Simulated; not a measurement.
**P vacancy in BP**

Aim: make a P vacancy in a supercell of 48 atoms of BP, relax it, in the charges +2, +1, 0, and find its formation energy, moment and surroundings.

Computed with an electronic-structure code (DFT PBE, scalar-relativistic, plane waves, PAW, unless a step's input says otherwise).

2 further runs of the same task are left out: 1 that didn't finish, 1 set aside as unsound or not needed.

### 1 The system as given

Symmetry: P6_3mc, No. 186, hexagonal system. Conventional cell: a = 3.200 Å, b = 3.200 Å, c = 5.306 Å, α = 90.00°, β = 90.00°, γ = 120.00°. Around B (site symmetry 3m) lie 4 P at 1.96 to 1.99 Å. P (site symmetry 3m) has 4 B at 1.96 to 1.99 Å as nearest neighbours.

As a file:

```xyz
4
Lattice="3.1997 0.0000 0.0000 -1.5999 2.7711 0.0000 0.0000 0.0000 5.3056" Properties=species:S:1:pos:R:3 pbc="T T T"
B     1.5999    0.9237    2.6548
B     0.0000    1.8474    0.0020
P     1.5999    0.9237    4.6404
P     0.0000    1.8474    1.9876
```

It goes back to an entry of the Materials Project, which need not be the stable form.

This cell was relaxed beforehand with the same method: volume 11.76 Å³/atom, gap on the mesh 1.08 eV.

The host's static dielectric tensor, from an earlier linear-response run, has a mean of 9.21.

The perfect supercell (rows 0 2 -1; 2 0 -1; -2 -2 -1 in vectors of this cell) was computed beforehand with the same settings: E(σ→0) = -21898.2285 eV for 48 atoms, gap 1.20 eV on its own mesh.

### 2 Making the defect

The atom at (0.875, 0.042, 0.208) of the supercell is taken out. The other atoms start on their ideal sites. Its neighbours are 3 B at 1.96 Å, 1 B at 1.99 Å.

### 3 Relaxing the defect, charge 0

input.yaml

```yaml
crystal:
  lattice:
    - [-3.1997435156, 5.5421183402, -5.3056159553]
    - [6.3994870312, 1.0e-10, -5.3056159553]
    - [-3.1997435155, -5.5421183402, -5.3056159553]
  atoms:
    - { symbol: B, position: [0.9998736283, 0.166540295, 0.3332069617], spin: 0.25 }
    - { symbol: B, position: [0.666540295, 0.3332069617, 0.4998736283] }
    - { symbol: B, position: [0.3332069617, 0.9998736283, 0.166540295] }
    - { symbol: B, position: [0.166540295, 0.8332069617, 0.4998736283] }
    - { symbol: B, position: [0.8332069617, 0.4998736283, 0.166540295] }
    - { symbol: B, position: [0.4998736283, 0.666540295, 0.3332069617] }
    - { symbol: B, position: [0.166540295, 0.3332069617, 0.9998736283] }
    - { symbol: B, position: [0.8332069617, 0.9998736283, 0.666540295] }
    - { symbol: B, position: [0.4998736283, 0.166540295, 0.8332069617] }
    - { symbol: B, position: [0.9998736283, 0.666540295, 0.8332069617] }
    - { symbol: B, position: [0.666540295, 0.8332069617, 0.9998736283] }
    - { symbol: B, position: [0.3332069617, 0.4998736283, 0.666540295] }
    - { symbol: B, position: [0.3332069617, 0.166540295, 0.4998736283] }
    - { symbol: B, position: [0.9998736283, 0.3332069617, 0.666540295] }
    - { symbol: B, position: [0.666540295, 0.9998736283, 0.3332069617], spin: 0.25 }
    - { symbol: B, position: [0.4998736283, 0.8332069617, 0.666540295] }
    - { symbol: B, position: [0.166540295, 0.4998736283, 0.3332069617] }
    - { symbol: B, position: [0.8332069617, 0.666540295, 0.4998736283] }
    - { symbol: B, position: [0.4998736283, 0.3332069617, 0.166540295] }
    - { symbol: B, position: [0.166540295, 0.9998736283, 0.8332069617] }
    - { symbol: B, position: [0.8332069617, 0.166540295, 0.9998736283], spin: 0.25 }
    - { symbol: B, position: [0.3332069617, 0.666540295, 0.9998736283] }
    - { symbol: B, position: [0.9998736283, 0.8332069617, 0.166540295], spin: 0.25 }
    - { symbol: B, position: [0.666540295, 0.4998736283, 0.8332069617] }
    - { symbol: P, position: [0.5417930383, 0.208459705, 0.3751263717] }
    - { symbol: P, position: [0.208459705, 0.8751263717, 0.0417930383] }
    - { symbol: P, position: [0.0417930383, 0.708459705, 0.3751263717] }
    - { symbol: P, position: [0.708459705, 0.3751263717, 0.0417930383] }
    - { symbol: P, position: [0.3751263717, 0.5417930383, 0.208459705] }
    - { symbol: P, position: [0.0417930383, 0.208459705, 0.8751263717] }
    - { symbol: P, position: [0.708459705, 0.8751263717, 0.5417930383] }
    - { symbol: P, position: [0.3751263717, 0.0417930383, 0.708459705] }
    - { symbol: P, position: [0.8751263717, 0.5417930383, 0.708459705] }
    - { symbol: P, position: [0.5417930383, 0.708459705, 0.8751263717] }
    - { symbol: P, position: [0.208459705, 0.3751263717, 0.5417930383] }
    - { symbol: P, position: [0.208459705, 0.0417930383, 0.3751263717] }
    - { symbol: P, position: [0.8751263717, 0.208459705, 0.5417930383] }
    - { symbol: P, position: [0.5417930383, 0.8751263717, 0.208459705] }
    - { symbol: P, position: [0.3751263717, 0.708459705, 0.5417930383] }
    - { symbol: P, position: [0.0417930383, 0.3751263717, 0.208459705] }
    - { symbol: P, position: [0.708459705, 0.5417930383, 0.3751263717] }
    - { symbol: P, position: [0.3751263717, 0.208459705, 0.0417930383] }
    - { symbol: P, position: [0.0417930383, 0.8751263717, 0.708459705] }
    - { symbol: P, position: [0.708459705, 0.0417930383, 0.8751263717] }
    - { symbol: P, position: [0.208459705, 0.5417930383, 0.8751263717] }
    - { symbol: P, position: [0.8751263717, 0.708459705, 0.0417930383] }
    - { symbol: P, position: [0.5417930383, 0.3751263717, 0.708459705] }
  host:
    lattice:
      - [3.1997435156, 0.0, 0.0]
      - [-1.5998717578, 2.7710591701, 0.0]
      - [0.0, 0.0, 5.3056159553]
    atoms:
      - { symbol: B, position: [0.6666666667, 0.3333333333, 0.500379115] }
      - { symbol: B, position: [0.3333333333, 0.6666666667, 0.000379115] }
      - { symbol: P, position: [0.6666666667, 0.3333333333, 0.874620885] }
      - { symbol: P, position: [0.3333333333, 0.6666666667, 0.374620885] }
basis:
  ecutwfc: 420
  xc_grid: 2
kpoints:
  mp_grid: { grid: [2, 2, 2], shift: [0.0, 0.0, 0.0] }
hamiltonian:
  xc: pbe
scf:
  occupations: { method: gaussian, width: 0.01 }
output:
  forces: true
  stress: false
  eigenvalues: true
  populations: true
  charged_corrections:
    defect_position: [0.87512637, 0.04179304, 0.20845971]
    epsilon: [[9.0331, 0.0, 0.0], [0.0, 9.0331, 0.0], [0.0, 0.0, 9.5572]]
  write_density: true
  write_potential: true
  elf: true
  volumetric_format: npy
magnetization:
  spin_polarized: true
relax:
  adjacent_minimum: "off"
  f_tol: 0.025
  max_steps: 45
```

Started as:

```
> dft run input.yaml --threads 4 --pin off --max-ram 8192MiB --backend cpu --events-out ev --progress --plain --runs-dir out
```

The log of the run, cut to the lines that bear on the results:

```text
Warning: RAYON_NUM_THREADS=4 ignored (pool sized by the plan → 4); use --threads N
[...]
Pseudopotentials: kind: paw
Pseudopotential: B, paw, valence charge 3, recommended cutoff 420 eV (normal), B.paw
Pseudopotential: P, paw, valence charge 5, recommended cutoff 420 eV (normal), P.paw
Functional definition: PBE
[...]
Crystal: 47 atoms, lattice volume = 564.518 Å³
Basis set: ecut = 420 eV, 11033 PW (Γ), exchange–correlation on 120×120×120 points (8 copies of the dense FFT grid, shifted against one another)
Bands: 141, of which v1, the nominal top of the filled ones, is band 94 counted from 1 (93 counted from 0)
Symmetry: 3 space group operations
Space group: R3 (ITA 146), of the structure as read, at distance tolerance 8.3e-5 Å
[...]
relax step   1: F+E_penalty+E_count = -21136.42300591 eV  Δ(F+E_penalty+E_count) = +0.000e0 eV  max|allowed force component| = 9.747e-1 eV/Å  Δτ_max = 0.0000 Å  (16 SCF iters, dr2 threshold 1.56e-5 eV, accepted)
[...]
Starting moments: Σ|m| = 1 μB on 4 of 47 sites; this step starts from the density that it was given
[...]
spin=Collinear: Resta preconditioning applied to the charge; magnetization (m = ρ↑ − ρ↓) channel mixes plain (no charge-response kernel on spin).
SCF iter   2: F=—  HF=-21136.672698 eV  |F-HF|=—  |Δ(HF+E_count)|=   8.91e-3  Δρ=1.38e-3 (↑1.31e-3 ↓1.38e-3)  dr2=3.36e-2  dr2_m=8.29e-4  M=1.000 μB ∫|m|=1.072 μB  β_m=0.42  ethr=5.78e-5  ⟨swp⟩=2.5  Hψ=934  notcnv=0  defer=331
[...]
spin=Collinear: Kerker preconditioning applied to the charge; magnetization (m = ρ↑ − ρ↓) channel mixes plain (no charge-response kernel on spin).
```

### 4 More of the same log: P vacancy (site b), charge +0, atoms relaxed at the host's cell

Output, continued, cut to the lines that bear on the results:

```text
SCF iter   3: F=—  HF=-21136.669668 eV  |F-HF|=—  |Δ(HF+E_count)|=   3.03e-3  Δρ=1.21e-3 (↑1.21e-3 ↓8.16e-4)  dr2=1.92e-2  dr2_m=1.78e-3  M=1.000 μB ∫|m|=1.077 μB  β_m=0.59  ethr=1.80e-5  ⟨swp⟩=2.1  Hψ=857  notcnv=0  defer=331
[...]
relax step   2: F+E_penalty+E_count = -21136.67033948 eV  Δ(F+E_penalty+E_count) = -2.473e-1 eV  max|allowed force component| = 4.803e-1 eV/Å  Δτ_max = 0.0763 Å  (8 SCF iters, dr2 threshold 5.94e-5 eV, accepted)
[...]
  atom   1  B     -0.00000000    -0.00000000     0.01364859
  atom   2  B      0.00407801     0.00546564    -0.00166864
  atom   3  B     -0.00402857     0.00076538    -0.00649543
  atom   4  B      0.00269438    -0.00626448    -0.00166864
  atom   5  B      0.00267712     0.00310615    -0.00649543
  atom   6  B      0.00367446     0.00247730    -0.01247268
  atom   7  B     -0.00677238     0.00079884    -0.00166864
  atom   8  B      0.00135144    -0.00387153    -0.00649543
[...]
--- Band table (eV; the first three rows and the last of 8) ---
```

### 5 The output, continued: P vacancy (site b), charge +0, atoms relaxed at the host's cell

Output, continued:

```text
[... 4 lines left out ...]
--- Relaxed structure (5 steps of the walk, 5 accepted, 0 SCFs on fresh bases) ---
  F+E_penalty+E_count = -21136.76003125 eV   max|allowed force component| = 1.613e-2 eV/Å
  atoms:
    - { symbol: B, position: [1.0087864860656457, 0.17545315273231232, 0.34211981939897895] }
    - { symbol: B, position: [0.6678440867360884, 0.33281406229177446, 0.5001099438224316] }
    - { symbol: B, position: [0.33233700884317807, 1.0003689977081214, 0.16630387533304353] }
    - { symbol: B, position: [0.16677661048909814, 0.8345107534027554, 0.4994807289584412] }
    - { symbol: B, position: [0.8329705419997102, 0.49900367550984465, 0.167035664374788] }
    - { symbol: B, position: [0.5003627535395141, 0.6661377254578729, 0.33275031438016983] }
    - { symbol: B, position: [0.16614739562510794, 0.33344327715576494, 1.0011774200694221] }
    - { symbol: B, position: [0.8337023310414546, 0.9996372086663768, 0.6656703421765116] }
    - { symbol: B, position: [0.49947105879120646, 0.16608364771350315, 0.8336960868728476] }
    - { symbol: B, position: [0.9994169810468365, 0.6670294202061807, 0.8328043921245397] }
    - { symbol: B, position: [0.6658718113743126, 0.8325384780409792, 0.999205144707646] }
    - { symbol: B, position: [0.3334093991672727, 0.5000760658339392, 0.6667427325006061] }
    - { symbol: B, position: [0.3358779345596501, 0.1659237844613804, 0.49891253098679256] }
    - { symbol: B, position: [0.9992571177947137, 0.3322458643201258, 0.6692112678929835] }
    - { symbol: B, position: [0.6547135576997637, 0.9961945996715214, 0.3374735191242413] }
    - { symbol: B, position: [0.5008819400167153, 0.8332952227949366, 0.6647003724747566] }
    - { symbol: B, position: [0.16557919765345913, 0.5025446012263166, 0.3325904511280471] }
    - { symbol: B, position: [0.8330971497550976, 0.6650809942391258, 0.5001641311896506] }
    - { symbol: B, position: [0.49841432757245924, 0.3334974645229838, 0.16643048308843095] }
    - { symbol: B, position: [0.16683079785631733, 0.9997638164217644, 0.8317476609057927] }
    - { symbol: B, position: [0.8295279330048546, 0.17080685245757454, 0.9880468910330971] }
    - { symbol: B, position: [0.3313670391414232, 0.6675486066833817, 0.9999618894616034] }
    - { symbol: B, position: [1.0041401857909076, 0.8213802243664301, 0.16286126633818793] }
    - { symbol: B, position: [0.66662855612827, 0.4980337058080898, 0.8342152733500487] }
    - { symbol: P, position: [0.5464730324951158, 0.20858799145616713, 0.37282738736521376] }
    - { symbol: P, position: [0.2049498015852898, 0.8789707826491291, 0.042311674755377615] }
    - { symbol: P, position: [0.03949405403188033, 0.7131396991617824, 0.37525465812283376] }
    - { symbol: P, position: [0.7089783414220443, 0.37161646825195643, 0.04563744931579572] }
    - { symbol: P, position: [0.3744171942965593, 0.5429910939966145, 0.20847037380904096] }
    - { symbol: P, position: [0.041921324789500225, 0.20616072069854693, 0.8798063658284492] }
    - { symbol: P, position: [0.7123041159824622, 0.8756450080887108, 0.5382831349186231] }
    - { symbol: P, position: [0.37632442732994775, 0.04180370714237419, 0.7077505276298925] }
    - { symbol: P, position: [0.8751370404757075, 0.5410838609632258, 0.709657760663281] }
    - { symbol: P, position: [0.541520323614847, 0.7081869902815137, 0.8748536569481804] }
    - { symbol: P, position: [0.20875326466188796, 0.37541993132855456, 0.5420865979952214] }
    - { symbol: P, position: [0.2075560343036127, 0.04289434240645412, 0.3746267058954331] }
    - { symbol: P, position: [0.8762276757397874, 0.20796003922876638, 0.5408893676369461] }
    - { symbol: P, position: [0.5416297165127898, 0.8755881883752965, 0.208493948203955] }
    - { symbol: P, position: [0.37522859154197397, 0.708862094964617, 0.5412833572996345] }
    - { symbol: P, position: [0.041293372562099695, 0.3742227009702793, 0.20956100907312084] }
    - { symbol: P, position: [0.7086073796242813, 0.5412167840168172, 0.37520136281017] }
    - { symbol: P, position: [0.3745501173501504, 0.2085346961435033, 0.041940712957614534] }
    - { symbol: P, position: [0.04186802947683671, 0.8752740462909478, 0.7078834506834838] }
    - { symbol: P, position: [0.7089215217086298, 0.04182728153728832, 0.8749630498461232] }
    - { symbol: P, position: [0.20795002396630102, 0.5418952582086406, 0.8755287616312837] }
    - { symbol: P, position: [0.8751606148706218, 0.7082963831794566, 0.042254855041963246] }
    - { symbol: P, position: [0.5421954282979504, 0.3746166906329677, 0.7085619248753073] }
--- Löwdin populations: 47 sites ---
  site symbol       q [e]    m [muB]
     0      B      3.6586     0.6231
     1      B      3.6860     0.0121
     2      B      3.6814     0.0076
     3      B      3.6860     0.0121
     4      B      3.6814     0.0076
     5      B      3.6849     0.0086
     6      B      3.6860     0.0121
     7      B      3.6814     0.0076
     8      B      3.6849     0.0086
     9      B      3.6849     0.0086
    10      B      3.6589     0.0094
    11      B      3.6844    -0.0014
    12      B      3.6670     0.0402
    13      B      3.6670     0.0402
    14      B      3.5403     0.0378
    15      B      3.6669     0.0009
    16      B      3.6670     0.0402
    17      B      3.6859     0.0040
    18      B      3.6859     0.0040
    19      B      3.6859     0.0040
    20      B      3.5403     0.0378
    21      B      3.6669     0.0009
    22      B      3.5403     0.0378
    23      B      3.6669     0.0009
    24      P      4.2347     0.0008
    25      P      4.2355     0.0005
    26      P      4.2347     0.0008
    27      P      4.2355     0.0005
    28      P      4.2529     0.0031
    29      P      4.2347     0.0008
    30      P      4.2355     0.0005
    31      P      4.2529     0.0031
    32      P      4.2529     0.0031
    33      P      4.2638     0.0026
    34      P      4.2691     0.0085
    35      P      4.2288    -0.0170
    36      P      4.2288    -0.0170
    37      P      4.2348     0.0019
    38      P      4.2521     0.0008
    39      P      4.2288    -0.0170
    40      P      4.2417     0.0005
    41      P      4.2417     0.0005
    42      P      4.2417     0.0005
    43      P      4.2348     0.0019
    44      P      4.2521     0.0008
    45      P      4.2348     0.0019
    46      P      4.2521     0.0008
  spilling = 0.008484 (of n_electrons = 187.000000)
```

Wall time 60 s (4 threads of Intel Xeon 6975P-C (Granite Rapids), shared host); peak memory 2.1 GiB.

Step by step:

| step | energy from step 1 (eV/cell) | largest force component (eV/Å) |
| --- | --- | --- |
| 1 | 0.0000 | 0.9747 |
| 2 | -0.2473 | 0.4803 |
| 3 | -0.2649 | 0.6798 |
| 4 | -0.3347 | 0.0723 |
| 5 | -0.3370 | 0.0161 |

Step 1 is the start.

Largest move: B1, 0.14 Å.

The cell's moment is 1.00 μB; within the atoms' spheres the largest parts sit on B1 (0.23).

The maps below use the cell's axes, with the origin moved to put the defect at the centre.

Density in a lattice plane of the grid's cell (edges 8.31 and 8.31 Å, at 0.494 of the third edge), which holds P.

Ten even steps from '0' (0.04 e/Å³) to '9' (0.89 e/Å³):
```
355200002577742110001365
863100002468742100000147
431000001245431000000124
210000111111110000122333
110012221100000012456653
100134542100000125743763
100147874100001136730463
100137864100000124666973
211124542100000011247984
421111211000000000013687
742100000000000000002577
742100000000000000002478
431000000111000000011245
110000122322100000111111
000012456753100012221100
001125743773100124543100
122236830463100136875321
554334666973100136778765
586321247974211123567897
046310013686421111223683
```
Columns run along the first of these edges and rows up along the second, over one cell in 24 and 20 even steps from the bottom left corner. Atoms in the plane (fractional): P at (1.00, 0.99), P at (0.83, 0.66), P at (0.33, 0.16).

ELF in the same plane.

Ten even steps from '0' (0.01) to '9' (0.94):
```
125510014422454222113663
875300024556764210000378
763100123467752000001257
431001222223431001345555
321123443110111124656886
311356665310123357610587
201367545420135578700165
200256434531145678744886
311246656642124444569997
443234555543211111137874
454212221234321000014422
764210000134431000124556
752000012345431000123567
431001345776431001222223
111124656887422123443100
112357610586311256654210
454468700165200367534543
787557754886200256425887
278633469997321245448995
016620137874443234447970
```
Columns run along the first of these edges and rows up along the second, over one cell in 24 and 20 even steps from the bottom left corner. Atoms in the plane (fractional): P at (1.00, 0.99), P at (0.83, 0.66), P at (0.33, 0.16).

Both are smooth fields of the valence electrons: close to the nuclei they are not physical.

Spin density (up less down) in a lattice plane of the grid's cell (edges 8.31 and 8.31 Å, at 0.494 of the third edge), which holds P.

Values in e/Å³, 12 rows by 12 columns:
```
 0.00  0.00  0.00  0.00  0.00  0.00  0.00  0.00  0.00  0.00  0.00  0.00
 0.00  0.00  0.00  0.00  0.00  0.00  0.00  0.00  0.00  0.00  0.00  0.00
 0.01  0.00  0.00  0.00  0.00  0.00  0.00  0.00  0.00  0.00  0.00  0.01
 0.00  0.00  0.00  0.00  0.00  0.00  0.01  0.04  0.02 -0.01  0.00  0.01
 0.00  0.00  0.00  0.00  0.01  0.00  0.01  0.05  0.04  0.00  0.00  0.00
 0.00  0.00  0.00  0.00  0.01  0.00  0.00  0.01  0.01  0.00  0.00  0.00
 0.00  0.00  0.00  0.00  0.00  0.00  0.00  0.00  0.00  0.00  0.00  0.00
 0.00  0.00  0.00  0.00  0.00  0.01  0.01  0.00  0.00  0.00  0.00  0.00
 0.00  0.00  0.00  0.00  0.00  0.00  0.00  0.00  0.00  0.00  0.00  0.00
 0.00  0.00  0.00  0.00  0.00  0.00  0.00  0.00  0.00  0.00  0.00  0.00
 0.00  0.00  0.00  0.00  0.00  0.00  0.00  0.00  0.00  0.00  0.00  0.00
 0.00  0.00  0.00  0.00  0.00  0.00  0.00  0.00  0.00  0.00  0.00  0.00
```
Columns run along the first of these edges and rows up along the second, over one cell in 12 and 12 even steps from the bottom left corner. Atoms in the plane (fractional): P at (1.00, 0.99), P at (0.83, 0.66), P at (0.33, 0.16).

Outside the cores ELF peaks at 0.96 on the B–P line, 0.9 Å from B; 0.83 beside B, off the lines to its neighbours, 0.9 Å from B.

[end of part 1 of 4]
